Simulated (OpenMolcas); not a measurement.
# Ru³⁺ among point charges: CASSCF and CASPT2 levels and susceptibility, part 2 of 2

How does a field of 5 point charges split the states of Ru³⁺, and what χT follows?

OpenMolcas 26.06; ANO-RCC-VDZP, DKH2, active space 5 electrons in 5 orbitals (4d), orbitals: per spin and parity. Surroundings: 5 point charges of -2 e arranged as a square pyramid (C4v), 2.24 Å from the ion, with the axial distance 2.666 Å. The steps go on from the part before.

## (7) CASPT2: IPEA 0.25, imaginary shift 0.1 (closed shells correlated: 4s 4p)

a.inp reads:

```
>>> COPY JOB001 $Project.JobIph
&CASPT2
Multistate=1 1
Frozen=14
IPEA=0.25
Imaginary=0.1
MaxIter=60
WThr=0.0 0.3 0.05
PrWF=0.5
NoMix
>>> COPY JOB002 $Project.JobIph
&CASPT2
Multistate=24 1 2 3 4 5 6 7 8 9 10 11 12 13 14 15 16 17 18 19 20 21 22
23 24
NoMult
Frozen=14
IPEA=0.25
Imaginary=0.1
MaxIter=60
WThr=0.0 0.3 0.05
PrWF=0.5
NoMix
>>> COPY JOB003 $Project.JobIph
&CASPT2
Multistate=75 1 2 3 4 5 6 7 8 9 10 11 12 13 14 15 16 17 18 19 20 21 22
23 24 25 26 27 28 29 30 31 32 33 34 35 36 37 38 39 40 41 42 43 44 45 46
47 48 49 50 51 52 53 54 55 56 57 58 59 60 61 62 63 64 65 66 67 68 69 70
71 72 73 74 75
NoMult
Frozen=14
IPEA=0.25
Imaginary=0.1
MaxIter=60
WThr=0.0 0.3 0.05
PrWF=0.5
NoMix
```

Output:

```text
Orbital specifications:
      -----------------------

      Symmetry species                           1
                                                 a
      Frozen orbitals                           14
      Inactive orbitals                          4
      Active orbitals                            5
      Secondary orbitals                        20
      Deleted orbitals                           0
      Number of basis functions                 43
Type of calculation                        SS-CASPT2
      Fock operator                              state-specific
      IPEA shift                                 0.25
      Real shift                                 0.00
      Imaginary shift                            0.10
      The input orbitals will be transformed to quasi-canonical
Reference energy:       -4532.4665600363
      E2 (Non-variational):      -0.2476215798
      Shift correction:          -0.0001332790
      E2 (Variational):          -0.2477548588
      Total energy:           -4532.7143148951
      Residual norm:              0.0000004608
      Reference weight:           0.94851
      Contributions to the CASPT2 correlation energy
      Active & Virtual Only:         -0.0544508930
      One Inactive Excited:          -0.1236869490
      Two Inactive Excited:          -0.0694837378
::    CASPT2 Root  1     Total energy:  -4532.71431490
Orbital specifications:
      -----------------------

      Symmetry species                           1
                                                 a
      Frozen orbitals                           14
      Inactive orbitals                          4
      Active orbitals                            5
      Secondary orbitals                        20
      Deleted orbitals                           0
      Number of basis functions                 43
Type of calculation                        SS-CASPT2
      Fock operator                              state-specific
      IPEA shift                                 0.25
      Real shift                                 0.00
      Imaginary shift                            0.10
      The input orbitals will be transformed to quasi-canonical
Reference energy:       -4532.3722045309
      E2 (Non-variational):      -0.2587454239
      Shift correction:          -0.0001563843
      E2 (Variational):          -0.2589018083
      Total energy:           -4532.6311063392
      Residual norm:              0.0000007901
      Reference weight:           0.94547
      Contributions to the CASPT2 correlation energy
      Active & Virtual Only:         -0.0604565897
      One Inactive Excited:          -0.1256891802
      Two Inactive Excited:          -0.0725996540
Reference energy:       -4532.3722045309
      E2 (Non-variational):      -0.2587454111
      Shift correction:          -0.0001563842
      E2 (Variational):          -0.2589017953
      Total energy:           -4532.6311063263
      Residual norm:              0.0000007901
      Reference weight:           0.94547
      Contributions to the CASPT2 correlation energy
      Active & Virtual Only:         -0.0604565765
      One Inactive Excited:          -0.1256891766
      Two Inactive Excited:          -0.0725996581
::    CASPT2 Root  1     Total energy:  -4532.63110634
::    CASPT2 Root  2     Total energy:  -4532.63110633
::    CASPT2 Root  3     Total energy:  -4532.63484316
::    CASPT2 Root  4     Total energy:  -4532.61612626
::    CASPT2 Root  5     Total energy:  -4532.61595443
::    CASPT2 Root  6     Total energy:  -4532.60896967
::    CASPT2 Root  7     Total energy:  -4532.60896967
::    CASPT2 Root  8     Total energy:  -4532.60309547
::    CASPT2 Root  9     Total energy:  -4532.60545333
::    CASPT2 Root 10     Total energy:  -4532.60545334
::    CASPT2 Root 11     Total energy:  -4532.60137397
::    CASPT2 Root 12     Total energy:  -4532.59210003
::    CASPT2 Root 13     Total energy:  -4532.58975479
::    CASPT2 Root 14     Total energy:  -4532.58302596
::    CASPT2 Root 15     Total energy:  -4532.56688222
::    CASPT2 Root 16     Total energy:  -4532.56595592
::    CASPT2 Root 17     Total energy:  -4532.56595593
::    CASPT2 Root 18     Total energy:  -4532.52899327
::    CASPT2 Root 19     Total energy:  -4532.51720798
::    CASPT2 Root 20     Total energy:  -4532.51720800
::    CASPT2 Root 21     Total energy:  -4532.50381919
::    CASPT2 Root 22     Total energy:  -4532.48997611
::    CASPT2 Root 23     Total energy:  -4532.48997610
::    CASPT2 Root 24     Total energy:  -4532.47396396
Orbital specifications:
      -----------------------

      Symmetry species                           1
                                                 a
      Frozen orbitals                           14
      Inactive orbitals                          4
      Active orbitals                            5
      Secondary orbitals                        20
      Deleted orbitals                           0
      Number of basis functions                 43
Type of calculation                        SS-CASPT2
      Fock operator                              state-specific
      IPEA shift                                 0.25
      Real shift                                 0.00
      Imaginary shift                            0.10
      The input orbitals will be transformed to quasi-canonical
Reference energy:       -4532.3147055307
      E2 (Non-variational):      -0.2577868969
      Shift correction:          -0.0001400583
      E2 (Variational):          -0.2579269552
      Total energy:           -4532.5726324859
      Residual norm:              0.0000003518
      Reference weight:           0.94646
      Contributions to the CASPT2 correlation energy
      Active & Virtual Only:         -0.0567529860
      One Inactive Excited:          -0.1323667429
      Two Inactive Excited:          -0.0686671680
Reference energy:       -4532.3140142468
      E2 (Non-variational):      -0.2603047085
      Shift correction:          -0.0001555181
      E2 (Variational):          -0.2604602267
      Total energy:           -4532.5744744735
      Residual norm:              0.0000005397
      Reference weight:           0.94490
      Contributions to the CASPT2 correlation energy
      Active & Virtual Only:         -0.0577211971
      One Inactive Excited:          -0.1339305319
      Two Inactive Excited:          -0.0686529795
::    CASPT2 Root  1     Total energy:  -4532.57263249
::    CASPT2 Root  2     Total energy:  -4532.57447447
::    CASPT2 Root  3     Total energy:  -4532.57447448
::    CASPT2 Root  4     Total energy:  -4532.57541764
::    CASPT2 Root  5     Total energy:  -4532.57298153
::    CASPT2 Root  6     Total energy:  -4532.56869812
::    CASPT2 Root  7     Total energy:  -4532.56869811
::    CASPT2 Root  8     Total energy:  -4532.56693205
::    CASPT2 Root  9     Total energy:  -4532.56576782
::    CASPT2 Root 10     Total energy:  -4532.56547025
::    CASPT2 Root 11     Total energy:  -4532.56725316
::    CASPT2 Root 12     Total energy:  -4532.56725316
::    CASPT2 Root 13     Total energy:  -4532.55709541
::    CASPT2 Root 14     Total energy:  -4532.56074320
::    CASPT2 Root 15     Total energy:  -4532.56074320
::    CASPT2 Root 16     Total energy:  -4532.56049216
::    CASPT2 Root 17     Total energy:  -4532.55530565
::    CASPT2 Root 18     Total energy:  -4532.55316838
::    CASPT2 Root 19     Total energy:  -4532.55676465
::    CASPT2 Root 20     Total energy:  -4532.55676464
::    CASPT2 Root 21     Total energy:  -4532.55427863
::    CASPT2 Root 22     Total energy:  -4532.54606211
::    CASPT2 Root 23     Total energy:  -4532.54606211
::    CASPT2 Root 24     Total energy:  -4532.54512088
::    CASPT2 Root 25     Total energy:  -4532.54537207
::    CASPT2 Root 26     Total energy:  -4532.54163795
::    CASPT2 Root 27     Total energy:  -4532.54065282
::    CASPT2 Root 28     Total energy:  -4532.54038582
::    CASPT2 Root 29     Total energy:  -4532.54038582
::    CASPT2 Root 30     Total energy:  -4532.53596220
```

Time for this run: 11 s (1 thread of Intel Xeon Platinum 8375C at 2.90GHz (Ice Lake), shared host).

SS-CASPT2: lowest energy less the reference's lowest, -0.2478 hartree; reference weights 0.934 to 0.949.

Spin-free states:

| state | degeneracy | E (cm-1) | free-ion L (%) |
| --- | --- | --- | --- |
| sextet | 1 | 0 | S (100) |
| quartet | 1 | 17442 | G (57) |
| quartet | 2 | 18262 | G (58) |
| quartet | 1 | 21550 | G (71) |
| quartet | 1 | 21588 | G (79) |
| quartet | 2 | 23121 | G (52) |
| quartet | 2 | 23892 | G (69) |
| quartet | 1 | 24410 | G (97) |
| quartet | 1 | 24788 | G (100) |
| quartet | 1 | 26823 | D (61) |
| quartet | 1 | 27338 | D (76) |
| quartet | 1 | 28815 | D (97) |
| doublet | 1 | 30484 | I (64) |
| doublet | 2 | 30691 | I (63) |
| doublet | 1 | 31019 | I (65) |
| doublet | 1 | 31096 | I (62) |
| doublet | 2 | 31959 | I (69) |
| doublet | 2 | 32276 | I (45) |
| doublet | 1 | 32347 | I (68) |
| quartet | 1 | 32358 | P (72) |
| quartet | 2 | 32561 | P (52) |
| doublet | 1 | 32602 | I (50) |
| doublet | 1 | 32668 | I (69) |
| doublet | 2 | 33705 | I (41) |

With spin-orbit coupling:

| E (cm-1) | Degeneracy | 2S+1 | g |
| --- | --- | --- | --- |
| 0 | 2 | 6 | 2.00 5.99 5.99 |
| 7 | 2 | 6 | 0.15 0.15 5.99 |
| 20 | 2 | 6 | 0.15 0.15 9.99 |
| 16880 | 2 | 4 | 0.49 0.49 4.09 |
| 16900 | 2 | 4 | 1.36 5.51 5.51 |
| 17790 | 2 | 4 | 0.23 0.23 7.30 |
| 18400 | 2 | 4 | 1.54 2.64 2.64 |
| 18500 | 2 | 4 | 0.05 0.05 4.82 |
| 18690 | 2 | 4 | 0.73 0.73 1.64 |
| 21360 | 2 | 4 | 1.85 1.85 2.58 |
| 21430 | 2 | 4 | 0.15 2.73 2.73 |
| 21600 | 2 | 4 | 1.33 1.33 4.59 |
| 21710 | 2 | 4 | 1.10 2.28 2.28 |
| 22470 | 2 | 4 | 0.20 0.20 8.35 |
| 22970 | 2 | 4 | 0.53 0.53 3.12 |
| 23370 | 2 | 4 | 0.09 0.09 1.64 |
| 23500 | 2 | 4 | 1.64 2.92 2.92 |
| 23630 | 2 | 4 | 2.12 4.12 4.12 |
| 23770 | 2 | 4 | 0.32 0.32 0.61 |
| 23900 | 2 | 4 | 0.23 0.23 2.61 |
| 24340 | 2 | 4 | 2.03 5.53 5.53 |
| 24410 | 2 | 4 | 0.79 0.79 4.72 |
| 24460 | 2 | 4 | 1.84 1.84 4.17 |
| 24750 | 2 | 4 | 0.10 0.10 6.01 |

Powder χT (cm³ K/mol): 3.15 at 2 K, 3.82 at 5 K, 4.14 at 10 K, 4.29 at 20 K, 4.35 at 50 K, 4.36 at 100 K, 4.37 at 150 K, 4.37 at 200 K, 4.37 at 250 K, 4.37 at 300 K.

## (8) The methods side by side

A. CASSCF
B. SS-CASPT2, IPEA 0.25, imaginary shift 0.1 (closed shells correlated: 4s 4p)

| method | ground state | first gap with spin-orbit (cm-1) | χT at 300 K |
| --- | --- | --- | --- |
| A | sextet | 7.6 | 4.37 |
| B | sextet | 6.9 | 4.37 |

## (9) Summary of results

This closing draws on all 2 parts.

| quantity | value |
| --- | --- |
| method | SS-CASPT2, IPEA 0.25, imaginary shift 0.1 (closed shells correlated: 4s 4p) |
| spin-free ground state | sextet, 1-fold in its orbital part |
| lowest level | 2-fold, g = 2.00, 5.99, 5.99 |
| next level | 6.9 cm⁻¹ |
| χT at 300 K | 4.37 cm³ K/mol |
| effective moment at 300 K | 5.91 μB |

Cost by method:

| method | time of its own steps | time with the reference |
| --- | --- | --- |
| A. CASSCF | 34 s | 34 s |
| B. SS-CASPT2, IPEA 0.25, imaginary shift 0.1, +4s 4p | 11 s | 45 s |

Times are of one thread on a shared host.

In words: The spin-free ground state (sextet) comes to 100 % from free-ion S terms and keeps the highest spin of the shell. χT at 300 K is 4.37, against 4.39 cm³ K/mol for the spin alone, as a half-filled shell (L = 0) has no orbital moment. An active space of the d shell alone favours high spin; real ions in strong fields can be low spin. The field of point charges can differ much from that of real complexes. With metal d orbitals alone active, the gaps between spin states are rough; where two lie within a few thousand cm-1, their order is open. This is an electrostatic model: the charges have no orbitals.
